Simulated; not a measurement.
# AlGe (quartet): one geometry, many settings, part 2 of 2

Gaussian basis; the settings change from run to run.

### Step 6. CCSD/cc-pVDZ

The input, in.yaml:

```yaml
crystal:
  periodic: [false, false, false]
  atoms:
    - {symbol: Ge, position_ang: [0.000000, 0.000000, 0.000000]}
    - {symbol: Al, position_ang: [0.000000, 0.000000, 2.446378]}
basis:
  gaussian: {orbitals: cc-pVDZ, point_charges: [{charge: 1.00, position_ang: [2.967, 0.580, 0.227]}]}
magnetization: {spin_polarized: false, initial_magnetization: 3}
hamiltonian: {xc: {name: PBE0}}
correlation: {method: ccsd, electrons: valence}
accuracy: high
```

On the command line:

```sh
$ dft run in.yaml --threads 1 --pin off --events-out ev --progress --plain --max-ram 2393MiB
```

The log of the run:

```text
Functional definition: PBE0
  name "PBE0"
  cite "Adamo & Barone, J. Chem. Phys. 110, 6158 (1999) doi:10.1063/1.478522"
  cite "Perdew, Burke & Ernzerhof, Phys. Rev. Lett. 77, 3865 (1996) doi:10.1103/PhysRevLett.77.3865"
  parent pbe
  parameter a = 0.25
  parameter kappa = 0.804
  parameter beta = 0.06672455060314922
  exchange = (1 - a)*pbe_x(kappa = kappa, mu = beta*pi^2/3) + a*exact_x
  correlation = pbe_c(beta = beta)
848 factors; integrals over basis functions are off by at most 4.4e-9 eV
mean field evaluation 1: about -63101.9864 eV, gradient 9.2e0 eV
mean field evaluation 2: about -63102.0169 eV, gradient 9.2e0 eV
mean field evaluation 4: about -63102.7601 eV, gradient 2.8e0 eV
mean field evaluation 8: about -63102.8292 eV, gradient 1.4e-1 eV
mean field evaluation 16: about -63102.8296 eV, gradient 1.3e-4 eV
mean field -63102.82959167 eV, -2318.9862148599 hartree, gradient 9.6e-8 eV, S^2 3.750000; 0 other end points of the search recorded, 0 dependent functions left out
mean field evaluation 32: about -63055.4513 eV, gradient 3.6e-1 eV
14 core orbitals not correlated: weight in the atoms' cores, before any rotation towards them, 1.000 or more for the frozen orbitals, at most 0.000 for the correlated occupied ones
reference -63055.04389676 eV, -2317.2301229622 hartree; 10, 7 occupied and 21, 24 virtual orbitals, 848 factors
second order -3.26032208 eV of doubles, -0.25570841 eV of singles
cycle   1  -3.80783695 eV  change   -3.0e-1 eV  update   7.3e-2
cycle   2  -3.98213893 eV  change   -1.7e-1 eV  update   2.6e-2
cycle   3  -4.00929212 eV  change   -2.7e-2 eV  update   1.1e-2
cycle   4  -4.01155159 eV  change   -2.3e-3 eV  update   4.1e-3
cycle   5  -4.01294159 eV  change   -1.4e-3 eV  update   1.8e-3
cycle   6  -4.01256814 eV  change    3.7e-4 eV  update   8.5e-4
cycle   7  -4.01294512 eV  change   -3.8e-4 eV  update   3.6e-4
cycle   8  -4.01301719 eV  change   -7.2e-5 eV  update   1.3e-4
cycle   9  -4.01301358 eV  change    3.6e-6 eV  update   5.4e-5
cycle  10  -4.01302625 eV  change   -1.3e-5 eV  update   2.2e-5
cycle  11  -4.01302763 eV  change   -1.4e-6 eV  update   8.5e-6
cycle  12  -4.01302968 eV  change   -2.1e-6 eV  update   3.6e-6
cycle  13  -4.01302741 eV  change    2.3e-6 eV  update   1.8e-6
cycle  14  -4.01302692 eV  change    4.9e-7 eV  update   1.0e-6
cycle  15  -4.01302736 eV  change   -4.4e-7 eV  update   5.2e-7
cycle  16  -4.01302719 eV  change    1.8e-7 eV  update   2.2e-7
cycle  17  -4.01302726 eV  change   -7.7e-8 eV  update   1.1e-7
cycle  18  -4.01302726 eV  change    4.9e-9 eV  update   6.0e-8
cycle  19  -4.01302726 eV  change   -5.0e-9 eV  update   3.7e-8
cycle  20  -4.01302725 eV  change    1.0e-8 eV  update   2.7e-8
cycle  21  -4.01302718 eV  change    7.0e-8 eV  update   8.7e-8
cycle  22  -4.01302717 eV  change    1.5e-8 eV  update   3.1e-8
cycle  23  -4.01302717 eV  change   -4.2e-9 eV  update   1.1e-8
cycle  24  -4.01302717 eV  change    1.1e-9 eV  update   5.1e-9
cycle  25  -4.01302717 eV  change   3.6e-10 eV  update   2.3e-9
cycle  26  -4.01302717 eV  change   1.3e-10 eV  update   1.0e-9
Total energy: -63059.05692393 eV, -2317.3775989905 hartree
```

It took 5.5 s on 1 thread of INTEL XEON PLATINUM 8581C at 2.10GHz, shared host.

From the report: correlation -4.0130 eV; T1 0.016; largest double amplitude 0.07. The orbitals are Kohn-Sham ones, so correlation energy and T1 don't compare with those on Hartree-Fock orbitals.

### Step 7. CASSCF(3,9)/cc-pVDZ

The input, in.yaml:

```yaml
crystal:
  periodic: [false, false, false]
  atoms:
    - {symbol: Ge, position_ang: [0.000000, 0.000000, 0.000000]}
    - {symbol: Al, position_ang: [0.000000, 0.000000, 2.446378]}
basis:
  gaussian: {orbitals: cc-pVDZ, point_charges: [{charge: 0.50, position_ang: [4.954, 0.279, -0.459]}]}
magnetization: {spin_polarized: false, initial_magnetization: 3}
correlation: {active_space: {window: {electrons: 3, orbitals: 9}}}
scf: {lower_state_search: full}
```

The command is unchanged.

The log of the run:

```text
Functional definition: HF
  name "HF"
  cite "Fock, Z. Phys. 61, 126 (1930) doi:10.1007/BF01340294"
  parent pbe
  exchange = exact_x
  correlation = 0
511 factors; integrals over basis functions are off by at most 6.6e-4 eV
mean field evaluation 1: about -63054.4022 eV, gradient 4.1e0 eV
mean field evaluation 2: about -63054.4337 eV, gradient 4.3e0 eV
mean field evaluation 4: about -63054.7092 eV, gradient 1.1e0 eV
mean field evaluation 8: about -63054.7351 eV, gradient 2.1e-1 eV
mean field evaluation 16: about -63029.2608 eV, gradient 1.3e2 eV
mean field evaluation 32: about -63032.4349 eV, gradient 1.4e2 eV
mean field evaluation 64: about -63053.9575 eV, gradient 8.4e0 eV
mean field evaluation 96: about -63054.7406 eV, gradient 1.5e-6 eV
mean field -63054.74060303 eV, -2317.2189771233 hartree, gradient 7.0e-6 eV, S^2 3.750000; 5 other end points of the search recorded, 0 dependent functions left out
reference -63054.74060303 eV, -2317.2189771233 hartree; 24, 21 occupied and 21, 24 virtual orbitals, 511 factors
state -63055.11388856 eV, -2317.2326951132 hartree
Total energy: -63055.11388856 eV, -2317.2326951132 hartree
```

Wall time 3.5 s (1 thread of INTEL XEON PLATINUM 8581C at 2.10GHz, shared host).

From the report: 84 determinants; active occupations 0.99, 0.99, 0.99, 0.01, 0.01, 0.01, 0.00, 0.00, 0.00.

### Step 8. NEVPT4(SD)(3,4)/cc-pVDZ

The input, in.yaml:

```yaml
crystal:
  periodic: [false, false, false]
  atoms:
    - {symbol: Ge, position_ang: [0.000000, 0.000000, 0.000000]}
    - {symbol: Al, position_ang: [0.000000, 0.000000, 2.446378]}
basis:
  gaussian: {orbitals: cc-pVDZ}
magnetization: {spin_polarized: false, initial_magnetization: 3}
correlation: {method: fic_nevpt4_sd, electrons: outside_noble_gas, active_space: {window: {electrons: 3, orbitals: 4}}}
```

The command is unchanged.

The log of the run:

```text
Functional definition: HF
  name "HF"
  cite "Fock, Z. Phys. 61, 126 (1930) doi:10.1007/BF01340294"
  parent pbe
  exchange = exact_x
  correlation = 0
511 factors; integrals over basis functions are off by at most 6.6e-4 eV
mean field evaluation 1: about -63054.3661 eV, gradient 3.9e0 eV
mean field evaluation 2: about -63054.3984 eV, gradient 4.0e0 eV
mean field evaluation 4: about -63054.6664 eV, gradient 1.0e0 eV
mean field evaluation 8: about -63054.6914 eV, gradient 2.2e-1 eV
mean field -63054.69772407 eV, -2317.2174013505 hartree, gradient 8.3e-6 eV, S^2 3.750000; 0 other end points of the search recorded, 0 dependent functions left out
reference -63054.69772407 eV, -2317.2174013505 hartree; 24, 21 occupied and 21, 24 virtual orbitals, 511 factors
state -63054.69772407 eV, -2317.2174013505 hartree
state -63054.69772407 eV, -2317.2174013505 hartree; corrected -63058.13740914 eV, -2317.3438074454 hartree
WARN: 1 active orbitals are nearly empty or full. The corrections depend on them more than the energy does, and are more stable in an active space without them
Total energy: -63058.13740914 eV, -2317.3438074454 hartree
```

It took 1.5 s on 1 thread of INTEL XEON PLATINUM 8581C at 2.10GHz, shared host.

From the report: 2 determinants; active occupations 1.00, 1.00, 1.00, 0.00. The report marks this result as in doubt.

### Step 9. CISDTQ/STO-3G

The input, in.yaml:

```yaml
crystal:
  periodic: [false, false, false]
  atoms:
    - {symbol: Ge, position_ang: [0.000000, 0.000000, 0.000000]}
    - {symbol: Al, position_ang: [0.000000, 0.000000, 2.446378]}
basis:
  gaussian: {orbitals: STO-3G, fitting: {mean_field: def2-universal-jkfit}}
magnetization: {spin_polarized: false, initial_magnetization: 3}
correlation: {active_space: {ras: {orbitals: [7, 3, 3], electrons: 17, max_holes: 4, max_particles: 4}, fixed_orbitals: true}}
```

Same command.

The log of the run:

```text
Functional definition: HF
  name "HF"
  cite "Fock, Z. Phys. 61, 126 (1930) doi:10.1007/BF01340294"
  parent pbe
  exchange = exact_x
  correlation = 0
394 factors; integrals over basis functions are off by at most 1.6e-2 eV
mean field evaluation 1: about -62330.2474 eV, gradient 9.3e0 eV
mean field evaluation 2: about -62330.3357 eV, gradient 8.9e0 eV
mean field evaluation 4: about -62331.4671 eV, gradient 6.8e-1 eV
mean field evaluation 8: about -62331.4967 eV, gradient 2.0e-6 eV
mean field -62331.49674836 eV, -2290.6402556963 hartree, gradient 2.0e-6 eV, S^2 3.750000; 0 other end points of the search recorded, 0 dependent functions left out
reference -62331.49674836 eV, -2290.6402556963 hartree; 24, 21 occupied and 3, 6 virtual orbitals, 394 factors
state -62332.88883464 eV, -2290.6914139235 hartree
Total energy: -62332.88883464 eV, -2290.6914139235 hartree
```

Run time: 2.4 s. Hardware: 1 thread of INTEL XEON PLATINUM 8581C at 2.10GHz, shared host.

From the report: 43,208 determinants.

### Step 10. BCCD(T) on ROHF/cc-pVDZ

The input, in.yaml:

```yaml
crystal:
  periodic: [false, false, false]
  atoms:
    - {symbol: Ge, position_ang: [0.000000, 0.000000, 0.000000]}
    - {symbol: Al, position_ang: [0.000000, 0.000000, 2.446378]}
basis:
  gaussian: {orbitals: cc-pVDZ, point_charges: [{charge: 1.00, position_ang: [2.585, 0.267, -0.570]}]}
magnetization: {spin_polarized: false, initial_magnetization: 3}
hamiltonian: {pseudopotentials: {relativity: none}}
correlation: {method: bccd_t, electrons: outside_noble_gas}
scf: {lower_state_search: off}
output: {forces: true}
```

Launched as before.

The log of the run:

```text
Functional definition: HF
  name "HF"
  cite "Fock, Z. Phys. 61, 126 (1930) doi:10.1007/BF01340294"
  parent pbe
  exchange = exact_x
  correlation = 0
these checks for a lower state are left out or cut short: starts, cluster_reference, orbital_swaps, neighbouring_geometries, increment
511 factors; integrals over basis functions are off by at most 6.6e-4 eV
mean field evaluation 1: about -63055.1968 eV, gradient 7.5e0 eV
mean field evaluation 2: about -63055.2226 eV, gradient 7.5e0 eV
mean field evaluation 4: about -63055.8174 eV, gradient 1.2e0 eV
mean field evaluation 8: about -63055.8477 eV, gradient 8.2e-2 eV
mean field -63055.84819435 eV, -2317.2596803535 hartree, gradient 1.4e-6 eV, S^2 3.750000; 0 other end points of the search recorded, 0 dependent functions left out
19 core orbitals not correlated: weight in the atoms' cores, before any rotation towards them, 1.000 or more for the frozen orbitals, at most 0.000 for the correlated occupied ones
reference -63055.84819435 eV, -2317.2596803535 hartree; 5, 2 occupied and 21, 24 virtual orbitals, 511 factors
second order -2.49419383 eV of doubles, -0.06489481 eV of singles
cycle   1  -3.04840912 eV  change   -4.9e-1 eV  update   7.4e-2
cycle   2  -3.23072651 eV  change   -1.8e-1 eV  update   3.1e-2
cycle   3  -3.24465694 eV  change   -1.4e-2 eV  update   1.3e-2
cycle   4  -3.24376595 eV  change    8.9e-4 eV  update   6.3e-3
cycle   5  -3.24279011 eV  change    9.8e-4 eV  update   3.5e-3
cycle   6  -3.24139553 eV  change    1.4e-3 eV  update   1.6e-3
cycle   7  -3.24134248 eV  change    5.3e-5 eV  update   7.4e-4
cycle   8  -3.24126592 eV  change    7.7e-5 eV  update   3.4e-4
cycle   9  -3.24110896 eV  change    1.6e-4 eV  update   1.2e-4
cycle  10  -3.24115810 eV  change   -4.9e-5 eV  update   4.0e-5
cycle  11  -3.24116056 eV  change   -2.5e-6 eV  update   2.0e-5
cycle  12  -3.24116272 eV  change   -2.2e-6 eV  update   1.1e-5
cycle  13  -3.24115664 eV  change    6.1e-6 eV  update   5.6e-6
cycle  14  -3.24115708 eV  change   -4.4e-7 eV  update   2.5e-6
cycle  15  -3.24115830 eV  change   -1.2e-6 eV  update   1.2e-6
cycle  16  -3.24115869 eV  change   -3.9e-7 eV  update   5.5e-7
perturbative correction -0.12377945 eV, -0.0045488109 hartree
the calculation of the forces begins
mean field evaluation 16: about -63055.8092 eV, gradient 2.3e-1 eV
Total energy: -63059.21313249 eV, -2317.3833395492 hartree
Atom 0 at     0.000000     0.000000     0.000000 Å, force     1.337648     0.138163    -1.190703 eV/Å
Atom 1 at     0.000000     0.000000     2.446378 Å, force    -0.173858    -0.017957     1.098618 eV/Å
Dipole moment:    -0.551303    -0.056943     1.036091 e Å
Checks for a lower state left out: starts, cluster_reference, orbital_swaps, neighbouring_geometries, increment
```

Wall time 1.7 s (1 thread of INTEL XEON PLATINUM 8581C at 2.10GHz, shared host).

From the report: correlation -3.3649 eV; largest double amplitude 0.06.

### Step 11. The runs in one table

Where basis and cores are those of an earlier FCI/cc-pVDZ run (-63058.2534 eV), and the records show the same count of frozen orbitals and kind of state, the miss against it is given; a blank cell means that this couldn't be shown. † marks a result that the program doubts.

| level | correlated | functions | energy (eV) | from FCI (meV) | time |
| --- | --- | --- | --- | --- | --- |
| BCCD on UHF/6-31G* | outside noble gas | 54 | -63050.6715 |  | 2 s |
| BCCD(T) on UHF/cc-pVDZ | valence | 45 | -63058.6939 |  | 6 s |
| BCCD(T) on UHF/cc-pVDZ | outside noble gas | 45 | -63058.2119 | 41.5 | 2.7 s |
| CASSCF(5,9)/cc-pVDZ |  | 45 | -63055.9947 | 2258.6 | 12 s |
| CCSD/cc-pVDZ (beside a point charge, on PBE0 orbitals) | valence | 45 | -63059.0569 |  | 5.5 s |
| CASSCF(3,9)/cc-pVDZ (beside a point charge) |  | 45 | -63055.1139 |  | 3.5 s |
| NEVPT4(SD)(3,4)/cc-pVDZ † | outside noble gas | 45 | -63058.1374 | 115.9 | 1.5 s |
| CISDTQ/STO-3G | valence | 27 | -62332.8888 |  | 2.4 s |
| BCCD(T) on ROHF/cc-pVDZ (beside a point charge) | outside noble gas | 45 | -63059.2131 |  | 1.7 s |

### Step 12. Results

What follows sums up all 2 parts.

| quantity | value |
| --- | --- |
| runs | 9 |
| quickest | NEVPT4(SD)(3,4)/cc-pVDZ †, 1.5 s |
| slowest | CASSCF(5,9)/cc-pVDZ, 12 s |

**Reading.** Total energies in different bases, with other cores or another treatment of relativity can't be set against each other. «valence» and «outside noble gas» are the program's key words; the logs give how many orbitals each freezes, and for Ga to Kr the 3d shell needn't follow the word's plain sense. CASSCF(5,9)/cc-pVDZ took 8 times as long as NEVPT4(SD)(3,4)/cc-pVDZ †; the jobs differ in more than the method. Among the correlated runs with a miss given, it spans +41 to +116 meV. Hartree-Fock, CASSCF and CASCI lack dynamic correlation by design.

Hardware used for the timed runs behind this: one thread of Intel Xeon Platinum 8581C. The machines were shared, and the program was a development build.
